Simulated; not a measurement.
# SiO2 (Quartz): a point defect seen from the nuclei (La on a Si site), part 2 of 3

How do the nuclei near a point defect see it? The defect is La on a Si site in SiO2 (Quartz) (cell charge -1), first unrelaxed. The cell is a supercell built from a structure deposited in the COD. Planned: a single point, then a relaxation, then a check of preconditioner.

DFT, PBE, plane-wave PAW, default files, scalar-relativistic, as far as a step names no other. Earlier steps stand in the parts before.

### Step 3. Ions relaxed

input.yaml, as its differences from that of step 2:

```diff
@@ -75 +75,4 @@
     contact_densities: true
+relax:
+  f_tol: 0.03
+  max_steps: 40
```

Launch:

```bash
> dft run input.yaml --threads 1 --pin off --max-ram 3072MiB --backend cpu --events-out ev --progress --plain --runs-dir out
```

Standard output:

```text
Warning: output.stress: scf.convergence.dr2_threshold = 1e-7 eV (the SCF's general default) is looser than the 5.4e-9 eV advised for a printed stress (1e-10 eV for each atom of the cell: 54). What an SCF threshold leaves in a stress goes as its square root, and in the free energy as the threshold itself, and one threshold admits the most on a small cell: of the crystals measured, under no hybrid functional and no lock of the moments, on runs that ended without the residual-converged pass, on stresses that held no estimate of that error, the worst erred by over 100 MPa in a component at 1e-7 eV an atom and by under 5 at 1e-10. Every solve of this run answers to scf.convergence.dr2_threshold, and the tensor of one is reported: a single SCF on the reported geometry and on this run's grids (its basis.xc_grid and basis.ecutrho_ratio typed), with scf.convergence.dr2_threshold at 5.4e-9 eV or tighter, prints it and tightens no other solve. Else set scf.convergence.dr2_threshold to 5.4e-9 eV or tighter. The threshold is an SCF's pass mark: one that does not reach it within its budget of iterations ends unconverged, or closes short of it on a stop that the run arms, and scf.convergence.dr2_threshold's page says what that costs each kind of run
Warning: RAYON_NUM_THREADS=1 ignored (pool sized by the plan → 1); use --threads N
La: projections on atomic orbitals take those of the free atom [Kr 4d10] 4f0 5s2 5p6 5d1 6s2, of charge +0.00 (hamiltonian.pseudopotentials.projection_atoms); the dataset's partial waves leave at most 1.9e-5 of an orbital's norm unspanned inside its sphere
La: output.efg is read without spin–orbit coupling, which moves field gradients at and beside such atoms by some per cent and up to a factor of two; PAW files take it under magnetization.noncollinear and magnetization.spin_orbit
Engine: dft, x86_64-unknown-linux-gnu
Pseudopotentials: kind: paw
Pseudopotential: La, paw, valence charge 11, recommended cutoff 420 eV (normal), La.paw
Pseudopotential: Si, paw, valence charge 4, recommended cutoff 420 eV (normal), Si.paw
Pseudopotential: O, paw, valence charge 6, recommended cutoff 420 eV (normal), O.paw
Functional definition: PBE
  parameter kappa = 0.804
  parameter beta = 0.06672455060314922
  exchange = pbe_x(kappa = kappa, mu = beta*pi^2/3)
  correlation = pbe_c(beta = beta)
Crystal: 54 atoms, lattice volume = 679.196 Å³
Basis set: ecut = 420 eV, 13303 PW (Γ), exchange–correlation on 120×120×150 points (8 copies of the dense FFT grid, shifted against one another)
Bands: 202, of which v1, the nominal top of the filled ones, is band 148 counted from 1 (147 counted from 0)
Symmetry: 2 space group operations
Space group: C2 (ITA 5), of the structure as read, at distance tolerance 8.8e-5 Å
k-points: 8 of 18 (time reversal used)
Non-local potential: La, projectors of the file, l = 0: 3, l = 1: 2, l = 2: 2, l = 3: 3
Non-local potential: Si, projectors of the file, l = 0: 2, l = 1: 2, l = 2: 2
Non-local potential: O, projectors of the file, l = 0: 2, l = 1: 2, l = 2: 1
PAW form: soft (Blöchl's): semilocal exchange-correlation on the pseudo side does not see the compensation charge
PAW one-centre angular grid: La, 590 points (default); XC on 64 Gauss nodes
PAW one-centre angular grid: Si, 110 points (default); XC on 64 Gauss nodes
PAW one-centre angular grid: O, 110 points (default); XC on 64 Gauss nodes
Initial density: superposition of atomic densities (neutral atoms scaled as one to the charged cell's electrons: chi_scale 0, normalization atom), corrected by the library's trained network
Initial wavefunctions: pseudopotential atomic-orbital guess
Functional: x = pbe(κ = 0.804, μ = 0.2195149727645171), c = pbe(β = 0.06672455060314922)
SCF iter   1: F=—  HF=-37513.869103 eV  |F-HF|=—  |Δ(HF+E_count)|=         —  Δρ=4.50e-2  dr2=2.67e1  ethr=1.77e-3  ⟨swp⟩=6.6  Hψ=7878  notcnv=0  defer=195
preconditioner: auto → LDOS  [insulator: Δε(μ)=0.041 eV  Ē_g=16.619 eV  σ=0.010 eV  W_gap=0.71  n_scr=158 (ndim 8)  ℏωp=24.4 eV  f_vac=0.136  D(μ)=11.86/eV (n_scr^D=60)  ε∞_Penn≈3.1  β→1.0]
SCF iter   2: F=—  HF=-37512.667749 eV  |F-HF|=—  |Δ(HF+E_count)|=    1.20e0  Δρ=2.42e-2  dr2=3.86e0  ethr=1.77e-3  ⟨swp⟩=3.0  Hψ=3176  notcnv=0  defer=380
SCF iter   3: F=—  HF=-37512.776666 eV  |F-HF|=—  |Δ(HF+E_count)|=   1.09e-1  Δρ=2.32e-2  dr2=4.17e0  ethr=1.30e-3  ⟨swp⟩=3.0  Hψ=3153  notcnv=0  defer=379
SCF iter   4: F=—  HF=-37512.087026 eV  |F-HF|=—  |Δ(HF+E_count)|=   6.90e-1  Δρ=1.09e-2  dr2=1.55e0  ethr=1.30e-3  ⟨swp⟩=3.1  Hψ=2433  notcnv=0  defer=379
SCF iter   5: F=—  HF=-37511.909644 eV  |F-HF|=—  |Δ(HF+E_count)|=   1.77e-1  Δρ=7.01e-3  dr2=6.47e-1  ethr=5.22e-4  ⟨swp⟩=2.5  Hψ=1950  notcnv=0  defer=382
SCF iter   6: F=—  HF=-37511.858103 eV  |F-HF|=—  |Δ(HF+E_count)|=   5.15e-2  Δρ=5.36e-3  dr2=2.75e-1  ethr=2.19e-4  ⟨swp⟩=3.2  Hψ=2292  notcnv=0  defer=382
SCF iter   7: F=—  HF=-37511.827787 eV  |F-HF|=—  |Δ(HF+E_count)|=   3.03e-2  Δρ=3.87e-3  dr2=1.28e-1  ethr=9.29e-5  ⟨swp⟩=3.1  Hψ=2811  notcnv=0  defer=381
SCF iter   8: F=—  HF=-37511.801590 eV  |F-HF|=—  |Δ(HF+E_count)|=   2.62e-2  Δρ=2.14e-3  dr2=4.08e-2  ethr=4.34e-5  ⟨swp⟩=2.9  Hψ=2227  notcnv=0  defer=383
SCF iter   9: F=—  HF=-37511.791856 eV  |F-HF|=—  |Δ(HF+E_count)|=   9.73e-3  Δρ=1.08e-3  dr2=8.86e-3  ethr=1.38e-5  ⟨swp⟩=3.1  Hψ=2474  notcnv=0  defer=383
SCF iter  10: F=—  HF=-37511.788281 eV  |F-HF|=—  |Δ(HF+E_count)|=   3.58e-3  Δρ=4.79e-4  dr2=1.36e-3  ethr=2.99e-6  ⟨swp⟩=2.9  Hψ=2554  notcnv=0  defer=383
SCF iter  11: F=—  HF=-37511.788117 eV  |F-HF|=—  |Δ(HF+E_count)|=   1.64e-4  Δρ=1.68e-4  dr2=1.60e-4  ethr=4.61e-7  ⟨swp⟩=2.0  Hψ=2520  notcnv=0  defer=383
SCF iter  12: F=—  HF=-37511.788103 eV  |F-HF|=—  |Δ(HF+E_count)|=   1.43e-5  Δρ=6.13e-5  dr2=2.29e-5  ethr=5.39e-8  ⟨swp⟩=2.1  Hψ=2238  notcnv=0  defer=383
SCF iter  13: F=-37511.788097 eV  HF=-37511.788102 eV  |F-HF|=4.79e-6  |Δ(HF+E_count)|=   7.92e-7  Δρ=2.95e-5  dr2=6.35e-6  ethr=7.60e-9  ⟨swp⟩=4.0  Hψ=5185  notcnv=0
SCF 1 converged in 13 iterations: F = -37511.788097 eV  dr2 = 6.35e-6
relax step   1: F+E_penalty+E_count = -37511.78809721 eV  Δ(F+E_penalty+E_count) = +0.000e0 eV  max|allowed force component| = 2.234e1 eV/Å  Δτ_max = 0.0000 Å  (13 SCF iters, dr2 threshold 2.25e-5 eV, accepted)
[... from here on, the SCF cycles and remarks between the steps are left out ...]
relax step   2: F+E_penalty+E_count = -37528.52617888 eV  Δ(F+E_penalty+E_count) = -1.674e1 eV  max|allowed force component| = 1.009e1 eV/Å  Δτ_max = 0.1938 Å  (7 SCF iters, dr2 threshold 1.00e-4 eV, accepted)
relax step   3: F+E_penalty+E_count = -37535.57432401 eV  Δ(F+E_penalty+E_count) = -7.048e0 eV  max|allowed force component| = 3.551e0 eV/Å  Δτ_max = 0.1989 Å  (6 SCF iters, dr2 threshold 1.00e-4 eV, accepted)
relax step   4: F+E_penalty+E_count = -37538.35203857 eV  Δ(F+E_penalty+E_count) = -2.778e0 eV  max|allowed force component| = 1.303e0 eV/Å  Δτ_max = 0.1951 Å  (7 SCF iters, dr2 threshold 1.00e-4 eV, accepted)
relax step   5: F+E_penalty+E_count = -37539.32212437 eV  Δ(F+E_penalty+E_count) = -9.701e-1 eV  max|allowed force component| = 2.035e0 eV/Å  Δτ_max = 0.1851 Å  (6 SCF iters, dr2 threshold 1.00e-4 eV, accepted)
relax step   6: F+E_penalty+E_count = -37539.70601381 eV  Δ(F+E_penalty+E_count) = -3.839e-1 eV  max|allowed force component| = 6.738e-1 eV/Å  Δτ_max = 0.2000 Å  (7 SCF iters, dr2 threshold 1.00e-4 eV, accepted)
relax step   7: F+E_penalty+E_count = -37539.78911943 eV  Δ(F+E_penalty+E_count) = -8.311e-2 eV  max|allowed force component| = 3.595e-1 eV/Å  Δτ_max = 0.1998 Å  (6 SCF iters, dr2 threshold 4.98e-5 eV, accepted)
relax step   8: F+E_penalty+E_count = -37539.80659089 eV  Δ(F+E_penalty+E_count) = -1.747e-2 eV  max|allowed force component| = 3.240e-1 eV/Å  Δτ_max = 0.1433 Å  (7 SCF iters, dr2 threshold 1.42e-5 eV, accepted)
relax step   9: F+E_penalty+E_count = -37539.85212797 eV  Δ(F+E_penalty+E_count) = -4.554e-2 eV  max|allowed force component| = 5.844e-2 eV/Å  Δτ_max = 0.0782 Å  (6 SCF iters, dr2 threshold 2.99e-5 eV, accepted)
relax step  10: F+E_penalty+E_count = -37539.85345295 eV  Δ(F+E_penalty+E_count) = -1.325e-3 eV  max|allowed force component| = 2.232e-2 eV/Å  Δτ_max = 0.0096 Å  (7 SCF iters, accepted)
NSCF: frozen V_eff on 8 k-points
the band table was solved once a step of the walk had ended and its energy, with any forces and stress, was formed, with the checks that follow a solve (8438 applications of the Hamiltonian). They found nothing against the state; the energy, forces and stress were not computed again (output.eigenvalues in the input reference)
SCF converged after 7 iterations
Free energy (F): -37539.853453 eV
Harris-Foulkes:  -37539.853453 eV  (|F-HF|=1.22e-8)
Internal energy: -37539.853453 eV  (E = F + TS)
E sigma→0 (E₀):  -37539.853453 eV
Fermi energy:    6.327761 eV
--- Per-component energies (eV) ---
[... 15 lines left out ...]
--- Forces (eV/Å), atoms counted from 1 ---
  atom   1  La     0.02231708     0.00000000     0.00000000
  atom   2  Si     0.01239242     0.00000000     0.00000000
  atom   3  Si     0.00275926     0.00000000     0.00000000
  atom   4  Si    -0.00789291     0.00000000     0.00000000
  atom   5  Si    -0.00440817     0.00000000     0.00000000
  atom   6  Si     0.00624881     0.00000000     0.00000000
[... 48 lines left out ...]
  max |Σ_I F_I| component: 1.59e-6 eV/Å
--- Stress (GPa, compression-positive) ---
        1.459043       0.000000       0.000000
        0.000000       5.784498      -0.008552
        0.000000      -0.008544       4.270807
  P = ⅓ Tr σ = 3.8381 GPa (38.381 kbar)
--- PAW observables at the nuclei: V_zz in 10²¹ V/m², potentials from the cell's mean, atoms counted from 1 ---
  atom   1  La V_zz =   +13.562966   η = 0.4512   by run symmetry: allowed   C_q = +67.5579 MHz
            electrostatic potential = -9871.454449 V   contact ρ = 2247078.668824 e/Å³
  atom   2  Si V_zz =    +0.937788   η = 0.1220   by run symmetry: allowed
            electrostatic potential = -1355.364208 V   contact ρ = 12801.097842 e/Å³
  atom   3  Si V_zz =    -0.671566   η = 0.4543   by run symmetry: allowed
            electrostatic potential = -1355.396293 V   contact ρ = 12801.609572 e/Å³
  atom   4  Si V_zz =    +0.980333   η = 0.0967   by run symmetry: allowed
            electrostatic potential = -1355.476938 V   contact ρ = 12801.550942 e/Å³
  atom   5  Si V_zz =    -1.767438   η = 0.9633   by run symmetry: allowed
            electrostatic potential = -1355.433575 V   contact ρ = 12802.007082 e/Å³
  atom   6  Si V_zz =    +1.027070   η = 0.3645   by run symmetry: allowed
            electrostatic potential = -1355.351688 V   contact ρ = 12801.583680 e/Å³
  atom   7  Si V_zz =    +1.106357   η = 0.3781   by run symmetry: allowed
            electrostatic potential = -1355.347386 V   contact ρ = 12801.614049 e/Å³
  atom   8  Si V_zz =    -1.700086   η = 0.7010   by run symmetry: allowed
            electrostatic potential = -1355.862707 V   contact ρ = 12802.061311 e/Å³
  atom   9  Si V_zz =    -2.679412   η = 0.6310   by run symmetry: allowed
            electrostatic potential = -1356.192352 V   contact ρ = 12802.412324 e/Å³
  atom  10  Si V_zz =    -0.951518   η = 0.6875   by run symmetry: allowed
            electrostatic potential = -1355.170496 V   contact ρ = 12801.418621 e/Å³
  atom  11  Si V_zz =    -3.272370   η = 0.5181   by run symmetry: allowed
            electrostatic potential = -1356.225114 V   contact ρ = 12802.344027 e/Å³
  atom  12  Si V_zz =    +1.044184   η = 0.7335   by run symmetry: allowed
            electrostatic potential = -1355.285395 V   contact ρ = 12801.356724 e/Å³
  atom  13  Si V_zz =    -3.272370   η = 0.5181   by run symmetry: allowed
            electrostatic potential = -1356.225114 V   contact ρ = 12802.344027 e/Å³
  atom  14  Si V_zz =    +1.044184   η = 0.7335   by run symmetry: allowed
            electrostatic potential = -1355.285395 V   contact ρ = 12801.356724 e/Å³
  atom  15  Si V_zz =    +1.106357   η = 0.3781   by run symmetry: allowed
            electrostatic potential = -1355.347386 V   contact ρ = 12801.614049 e/Å³
  atom  16  Si V_zz =    -1.700086   η = 0.7010   by run symmetry: allowed
            electrostatic potential = -1355.862707 V   contact ρ = 12802.061311 e/Å³
  atom  17  Si V_zz =    -2.679412   η = 0.6310   by run symmetry: allowed
            electrostatic potential = -1356.192352 V   contact ρ = 12802.412324 e/Å³
  atom  18  Si V_zz =    -0.951518   η = 0.6875   by run symmetry: allowed
            electrostatic potential = -1355.170496 V   contact ρ = 12801.418621 e/Å³
  atom  19  O  V_zz =    +9.525043   η = 0.2519   by run symmetry: allowed   C_q = -5.8914 MHz
            electrostatic potential = -619.838237 V   contact ρ = 2153.898250 e/Å³
  atom  20  O  V_zz =    +8.657686   η = 0.4940   by run symmetry: allowed   C_q = -5.3550 MHz
            electrostatic potential = -620.145984 V   contact ρ = 2154.136943 e/Å³
  atom  21  O  V_zz =    +8.038862   η = 0.5045   by run symmetry: allowed   C_q = -4.9722 MHz
            electrostatic potential = -619.996697 V   contact ρ = 2154.571605 e/Å³
  atom  22  O  V_zz =    +9.743092   η = 0.3541   by run symmetry: allowed   C_q = -6.0263 MHz
            electrostatic potential = -619.672147 V   contact ρ = 2153.917488 e/Å³
  atom  23  O  V_zz =    +9.317456   η = 0.3363   by run symmetry: allowed   C_q = -5.7630 MHz
            electrostatic potential = -619.936455 V   contact ρ = 2154.450511 e/Å³
  atom  24  O  V_zz =    +9.510454   η = 0.1316   by run symmetry: allowed   C_q = -5.8824 MHz
            electrostatic potential = -619.815724 V   contact ρ = 2154.021393 e/Å³
  atom  25  O  V_zz =    +9.229238   η = 0.3167   by run symmetry: allowed   C_q = -5.7085 MHz
            electrostatic potential = -619.968754 V   contact ρ = 2154.147001 e/Å³
  atom  26  O  V_zz =    +9.649344   η = 0.1540   by run symmetry: allowed   C_q = -5.9683 MHz
            electrostatic potential = -619.830145 V   contact ρ = 2153.699831 e/Å³
  atom  27  O  V_zz =    +9.290267   η = 0.3076   by run symmetry: allowed   C_q = -5.7462 MHz
            electrostatic potential = -620.045609 V   contact ρ = 2154.209829 e/Å³
  atom  28  O  V_zz =    +7.987672   η = 0.3576   by run symmetry: allowed   C_q = -4.9405 MHz
            electrostatic potential = -619.955054 V   contact ρ = 2154.582239 e/Å³
  atom  29  O  V_zz =    +4.586565   η = 0.2076   by run symmetry: allowed   C_q = -2.8369 MHz
            electrostatic potential = -621.675728 V   contact ρ = 2156.845957 e/Å³
  atom  30  O  V_zz =    +9.825194   η = 0.2064   by run symmetry: allowed   C_q = -6.0771 MHz
            electrostatic potential = -619.852334 V   contact ρ = 2153.608639 e/Å³
  atom  31  O  V_zz =    +9.641634   η = 0.1975   by run symmetry: allowed   C_q = -5.9636 MHz
            electrostatic potential = -619.924660 V   contact ρ = 2153.800353 e/Å³
  atom  32  O  V_zz =    +8.500019   η = 0.5534   by run symmetry: allowed   C_q = -5.2574 MHz
            electrostatic potential = -619.937725 V   contact ρ = 2154.138176 e/Å³
  atom  33  O  V_zz =    +8.871905   η = 0.3018   by run symmetry: allowed   C_q = -5.4875 MHz
            electrostatic potential = -620.025448 V   contact ρ = 2154.700546 e/Å³
  atom  34  O  V_zz =   +10.328583   η = 0.1205   by run symmetry: allowed   C_q = -6.3885 MHz
            electrostatic potential = -619.778718 V   contact ρ = 2153.316057 e/Å³
  atom  35  O  V_zz =    +4.704740   η = 0.1068   by run symmetry: allowed   C_q = -2.9100 MHz
            electrostatic potential = -621.723623 V   contact ρ = 2156.768848 e/Å³
  atom  36  O  V_zz =   +10.151133   η = 0.1648   by run symmetry: allowed   C_q = -6.2787 MHz
            electrostatic potential = -619.971315 V   contact ρ = 2153.369866 e/Å³
  atom  37  O  V_zz =    +4.704740   η = 0.1068   by run symmetry: allowed   C_q = -2.9100 MHz
            electrostatic potential = -621.723623 V   contact ρ = 2156.768848 e/Å³
  atom  38  O  V_zz =   +10.151133   η = 0.1648   by run symmetry: allowed   C_q = -6.2787 MHz
            electrostatic potential = -619.971315 V   contact ρ = 2153.369866 e/Å³
  atom  39  O  V_zz =    +9.641634   η = 0.1975   by run symmetry: allowed   C_q = -5.9636 MHz
            electrostatic potential = -619.924660 V   contact ρ = 2153.800353 e/Å³
  atom  40  O  V_zz =    +8.500019   η = 0.5534   by run symmetry: allowed   C_q = -5.2574 MHz
            electrostatic potential = -619.937725 V   contact ρ = 2154.138176 e/Å³
  atom  41  O  V_zz =    +8.871905   η = 0.3018   by run symmetry: allowed   C_q = -5.4875 MHz
            electrostatic potential = -620.025448 V   contact ρ = 2154.700546 e/Å³
  atom  42  O  V_zz =   +10.328583   η = 0.1205   by run symmetry: allowed   C_q = -6.3885 MHz
            electrostatic potential = -619.778718 V   contact ρ = 2153.316057 e/Å³
  atom  43  O  V_zz =    +9.510454   η = 0.1316   by run symmetry: allowed   C_q = -5.8824 MHz
            electrostatic potential = -619.815724 V   contact ρ = 2154.021393 e/Å³
  atom  44  O  V_zz =    +9.317456   η = 0.3363   by run symmetry: allowed   C_q = -5.7630 MHz
            electrostatic potential = -619.936455 V   contact ρ = 2154.450511 e/Å³
  atom  45  O  V_zz =    +8.657686   η = 0.4940   by run symmetry: allowed   C_q = -5.3550 MHz
            electrostatic potential = -620.145984 V   contact ρ = 2154.136943 e/Å³
  atom  46  O  V_zz =    +9.525043   η = 0.2519   by run symmetry: allowed   C_q = -5.8914 MHz
            electrostatic potential = -619.838237 V   contact ρ = 2153.898250 e/Å³
  atom  47  O  V_zz =    +9.743092   η = 0.3541   by run symmetry: allowed   C_q = -6.0263 MHz
            electrostatic potential = -619.672147 V   contact ρ = 2153.917488 e/Å³
  atom  48  O  V_zz =    +8.038862   η = 0.5045   by run symmetry: allowed   C_q = -4.9722 MHz
            electrostatic potential = -619.996697 V   contact ρ = 2154.571605 e/Å³
  atom  49  O  V_zz =    +4.586565   η = 0.2076   by run symmetry: allowed   C_q = -2.8369 MHz
            electrostatic potential = -621.675728 V   contact ρ = 2156.845957 e/Å³
  atom  50  O  V_zz =    +9.825194   η = 0.2064   by run symmetry: allowed   C_q = -6.0771 MHz
            electrostatic potential = -619.852334 V   contact ρ = 2153.608639 e/Å³
  atom  51  O  V_zz =    +9.229238   η = 0.3167   by run symmetry: allowed   C_q = -5.7085 MHz
            electrostatic potential = -619.968754 V   contact ρ = 2154.147001 e/Å³
  atom  52  O  V_zz =    +9.649344   η = 0.1540   by run symmetry: allowed   C_q = -5.9683 MHz
            electrostatic potential = -619.830145 V   contact ρ = 2153.699831 e/Å³
  atom  53  O  V_zz =    +9.290267   η = 0.3076   by run symmetry: allowed   C_q = -5.7462 MHz
            electrostatic potential = -620.045609 V   contact ρ = 2154.209829 e/Å³
  atom  54  O  V_zz =    +7.987672   η = 0.3576   by run symmetry: allowed   C_q = -4.9405 MHz
            electrostatic potential = -619.955054 V   contact ρ = 2154.582239 e/Å³
--- Band table (eV; the first three rows and the last of 8) ---
[... 4 lines left out ...]
--- Relaxed structure (10 steps of the walk, 10 accepted, 0 SCFs on fresh bases) ---
  F+E_penalty+E_count = -37539.85345295 eV   max|allowed force component| = 2.232e-2 eV/Å
  atoms:
[... 54 lines left out ...]
--- Löwdin populations: 54 sites ---
  site symbol       q [e]
[... 54 lines left out ...]
  spilling = 0.012927 (of n_electrons = 296.000000)
```

Run time: 14 min. Hardware: 1 thread of Intel Xeon Platinum 8488C (Sapphire Rapids), shared host; peak memory 1.8 GiB.

The steps of the relaxation:

| step | energy change (eV) | largest force component (eV/Å) |
| --- | --- | --- |
| 1 | 0.0000 | 22.341 |
| 2 | -16.7381 | 10.091 |
| 3 | -23.7862 | 3.551 |
| 4 | -26.5639 | 1.303 |
| 5 | -27.5340 | 2.035 |
| 6 | -27.9179 | 0.674 |
| 7 | -28.0010 | 0.360 |
| 8 | -28.0185 | 0.324 |
| 9 | -28.0640 | 0.058 |
| 10 | -28.0654 | 0.022 |

Atom 49 and its like (O) moved farthest, 0.733 Å; the mean move was 0.214 Å.

State: gap on the mesh 4.84 eV, largest force 0.022 eV/Å, pressure 3.8 GPa.

Against step 2 (V_zz in 10²¹ V/m²; 9 of 30 rows, with the four largest changes of size):

| site | atoms | V_zz, PBE | V_zz, PBE relaxed | η, PBE | η, PBE relaxed |
| --- | --- | --- | --- | --- | --- |
| La | 1 | 8.12 | 13.56 | 0.24 | 0.45 |
| O29 | 29, 49 | 6.80 | 4.59 | 0.09 | 0.21 |
| O35 | 35, 37 | 7.02 | 4.70 | 0.02 | 0.11 |
| Si9 | 9, 17 | -1.17 | -2.68 | 0.98 | 0.63 |
| Si11 | 11, 13 | -1.46 | -3.27 | 0.21 | 0.52 |
| O24 | 24, 43 | 8.88 | 9.51 | 0.18 | 0.13 |
| O25 | 25, 51 | 8.84 | 9.23 | 0.20 | 0.32 |
| O22 | 22, 47 | 9.14 | 9.74 | 0.20 | 0.35 |
| O23 | 23, 44 | 9.10 | 9.32 | 0.16 | 0.34 |

Like atoms gathered into sites: 12 of 30, those nearest the defect, the farthest of each element and the two largest gradients.

| site | atoms | distance from the defect (Å) | V_zz (10²¹ V/m²) | η | C_Q (MHz) |
| --- | --- | --- | --- | --- | --- |
| La | 1 | 0.00 | 13.56 | 0.45 | 67.6 (¹³⁹La) |
| O29 | 29, 49 | 2.19 | 4.59 | 0.21 | -2.84 (¹⁷O) |
| O35 | 35, 37 | 2.21 | 4.70 | 0.11 | -2.91 (¹⁷O) |
| Si9 | 9, 17 | 3.32 | -2.68 | 0.63 | – |
| Si11 | 11, 13 | 3.35 | -3.27 | 0.52 | – |
| O22 | 22, 47 | 3.40 | 9.74 | 0.35 | -6.03 (¹⁷O) |
| O24 | 24, 43 | 3.52 | 9.51 | 0.13 | -5.88 (¹⁷O) |
| O25 | 25, 51 | 3.56 | 9.23 | 0.32 | -5.71 (¹⁷O) |
| O31 | 31, 39 | 4.06 | 9.64 | 0.20 | -5.96 (¹⁷O) |
| O34 | 34, 42 | 5.79 | 10.33 | 0.12 | -6.39 (¹⁷O) |
| O28 | 28, 54 | 6.27 | 7.99 | 0.36 | -4.94 (¹⁷O) |
| Si6 | 6 | 7.30 | 1.03 | 0.36 | – |

Direction of the V_zz axis (Cartesian unit vector):

| site | atom | x | y | z |
| --- | --- | --- | --- | --- |
| La | 1 | 0.00 | 1.00 | -0.07 |
| Si2 | 2 | 1.00 | 0.00 | 0.00 |
| Si3 | 3 | 0.00 | 0.89 | 0.45 |
| Si4 | 4 | 0.00 | 0.87 | -0.49 |
| Si6 | 6 | 0.00 | 0.06 | 1.00 |
| Si7 | 7 | -0.65 | 0.73 | -0.21 |
| Si8 | 8 | 0.77 | 0.58 | 0.27 |
| Si9 | 9 | -0.41 | 0.44 | 0.80 |
| Si10 | 10 | 0.99 | 0.02 | -0.15 |

The sizes of the gradients above 0.15 moved by 13 % in the median, over a factor of two at the site that moves most (small gradients counted from 0.15; Si9, -1.17 to -2.68), with a change of sign at Si10, Si5, Si8.

[end of part 2 of 3]
